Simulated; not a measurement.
**GeP₂H (quartet): inputs that go wrong at a displaced geometry (v2)**

4 inputs are run for GeP₂H (quartet) as typed; the log has to tell whether the result can be used and what must change.

The runs use an electronic-structure code, Gaussian basis; the settings change from run to run.

28 further runs of the same task are left out: 5 for a known fault of the program, 12 that didn't finish, 11 set aside as unsound or not needed. Runs told in other sessions of the task aren't counted.

## (1) What is computed

The geometry is a PBE0/def2-TZVP stationary point (not a proven minimum) with its atoms shifted at random (size 0.100 Å). No spin-orbit coupling is included. The filled d shell of Ge may be among the frozen orbitals whatever the setting's name suggests.

4 atoms, charge 0, spin multiplicity 4.

Atoms are counted from 1 here; the program's logs count them from 0.

Bond lengths: Ge1–P2 2.289 Å, P2–P3 2.084 Å, P3–H4 1.379 Å. Angles: Ge1–P2–P3 111.0°, P2–P3–H4 94.9°.

## (2) Input 1

Contents of in.yaml:

```yaml
crystal:
  periodic: [false, false, false]
  atoms:
    - {symbol: Ge, position_ang: [0.057860, -0.149046, 1.319729]}
    - {symbol: P, position_ang: [-0.107014, 0.868229, -0.723678]}
    - {symbol: P, position_ang: [-0.030394, -0.531892, -2.264887]}
    - {symbol: H, position_ang: [0.052715, 0.405829, -3.272056]}
basis:
  gaussian: {orbitals: cc-pVDZ}
magnetization: {spin_polarized: false, initial_magnetization: 3}
correlation: {active_space: {window: {electrons: 5, orbitals: 5}, places: [1, 2]}}
```

Started as:

```
$ dft run in.yaml --threads 1 --pin off --events-out ev --progress --plain --max-ram 2393MiB
```

Standard output:

```text
Error: invalid value for `correlation.active_space`: name one of window, places and ras
```

Run time: 0.03 s. Hardware: 1 thread of Arm Neoverse V1, shared host.

Diagnosis: The run was refused. The active space is defined twice. Cure: keep one definition.

## (3) Input 2

Contents of in.yaml:

```yaml
crystal:
  periodic: [false, false, false]
  atoms:
    - {symbol: Ge, position_ang: [0.057860, -0.149046, 1.319729]}
    - {symbol: P, position_ang: [-0.107014, 0.868229, -0.723678]}
    - {symbol: P, position_ang: [-0.030394, -0.531892, -2.264887]}
    - {symbol: H, position_ang: [0.052715, 0.405829, -3.272056]}
basis:
  gaussian: {orbitals: cc-pVDZ}
correlation: {method: fic_mrcisd_q, electrons: outside_noble_gas, active_space: {window: {electrons: 5, orbitals: 5}}}
magnetization: {spin_polarized: true, initial_magnetization: 3}
```

Launched as before.

Standard output:

```text
Error: invalid value for `correlation.active_space`: it starts from restricted Hartree–Fock orbitals; set hamiltonian.xc: hf without magnetization.spin_polarized
```

Wall time 0.03 s (1 thread of Arm Neoverse V1, shared host).

What is wrong: The run was refused. An active space is asked on unrestricted orbitals. To mend it, drop spin_polarized: true.

## (4) Input 3

Contents of in.yaml:

```yaml
crystal:
  periodic: [false, false, false]
  atoms:
    - {symbol: Ge, position_ang: [0.057860, -0.149046, 1.319729]}
    - {symbol: P, position_ang: [-0.107014, 0.868229, -0.723678]}
    - {symbol: P, position_ang: [-0.030394, -0.531892, -2.264887]}
    - {symbol: H, position_ang: [0.052715, 0.405829, -3.272056]}
basis:
  gaussian: {orbitals: STO-3G}
magnetization: {spin_polarized: false, initial_magnetization: 3}
correlation: {method: fic_mrcisd_q, electrons: outside_noble_gas, active_space: {window: {electrons: 2, orbitals: 200}}}
```

Launched as before.

Standard output:

```text
Functional definition: HF
  name "HF"
  cite "Fock, Z. Phys. 61, 126 (1930) doi:10.1007/BF01340294"
  parent pbe
  exchange = exact_x
  correlation = 0
378 factors; integrals over basis functions are off by at most 2.0e-5 eV
mean field evaluation 1: about -74177.6493 eV, gradient 7.5e0 eV
mean field evaluation 2: about -74177.6785 eV, gradient 7.5e0 eV
mean field evaluation 4: about -74178.3346 eV, gradient 1.6e0 eV
mean field evaluation 8: about -74178.7246 eV, gradient 4.5e-1 eV
mean field evaluation 16: about -74178.9173 eV, gradient 1.9e-4 eV
mean field evaluation 32: about -74178.9162 eV, gradient 1.2e-1 eV
mean field evaluation 64: about -74178.6448 eV, gradient 6.5e-1 eV
mean field -74178.91734726 eV, -2726.0249322358 hartree, gradient 1.4e-6 eV, S^2 3.750000; 10 other end points of the search recorded, 0 dependent functions left out
reference -74178.91734726 eV, -2726.0249322358 hartree; 33, 30 occupied and 4, 7 virtual orbitals, 378 factors
Error: 2 electrons in 200 orbitals form no window around the highest filled level of the reference
```

It took 1.7 s on 1 thread of Arm Neoverse V1, shared host.

**Diagnosis.** The run stopped with an error. The active window can't be built from these electrons and orbitals. To mend it, choose counts that fit the spin, the electrons and the basis.

## (5) Input 4

Contents of in.yaml:

```yaml
crystal:
  periodic: [false, false, false]
  atoms:
    - {symbol: Ge, position_ang: [0.057860, -0.149046, 1.319729]}
    - {symbol: P, position_ang: [-0.107014, 0.868229, -0.723678]}
    - {symbol: P, position_ang: [-0.030394, -0.531892, -2.264887]}
    - {symbol: H, position_ang: [0.052715, 0.405829, -3.272056]}
basis:
  gaussian: {orbitals: STO-3G}
magnetization: {spin_polarized: false, initial_magnetization: 4}
correlation: {method: fic_mrcisd_q_relaxed, electrons: outside_noble_gas, active_space: {window: {electrons: 5, orbitals: 6}, states: [{multiplicity: 4, weights: [1, 0.5, 0.5, 0.5]}, {multiplicity: 6, weights: [1]}]}}
```

Launched as before.

Standard output:

```text
Error: a molecule whose nuclei and cores have a total charge of 63 cannot have a net charge of 0 together with 4 unpaired electrons
```

Run time: 0.03 s. Hardware: 1 thread of Arm Neoverse V1, shared host.

What is wrong: The run was refused. The number of unpaired electrons doesn't fit the electron count. Fix: make charge and initial_magnetization agree.

## (6) Summary

```csv
input,level,ended,cause,time
1,"CASSCF(5,5)/cc-pVDZ",refused,the active space is defined twice,0.03 s
2,"MRCISD+Q(5,5)/cc-pVDZ",refused,an active space is asked on unrestricted orbitals,0.03 s
3,"MRCISD+Q(2,200)/STO-3G",stopped by an error,the active window can't be built from these electrons and orbitals,1.7 s
4,"MRCISD+Q(relaxed)(5,6)/STO-3G",refused,the number of unpaired electrons doesn't fit the electron count,0.03 s
```

3 refused, 1 stopped by an error.
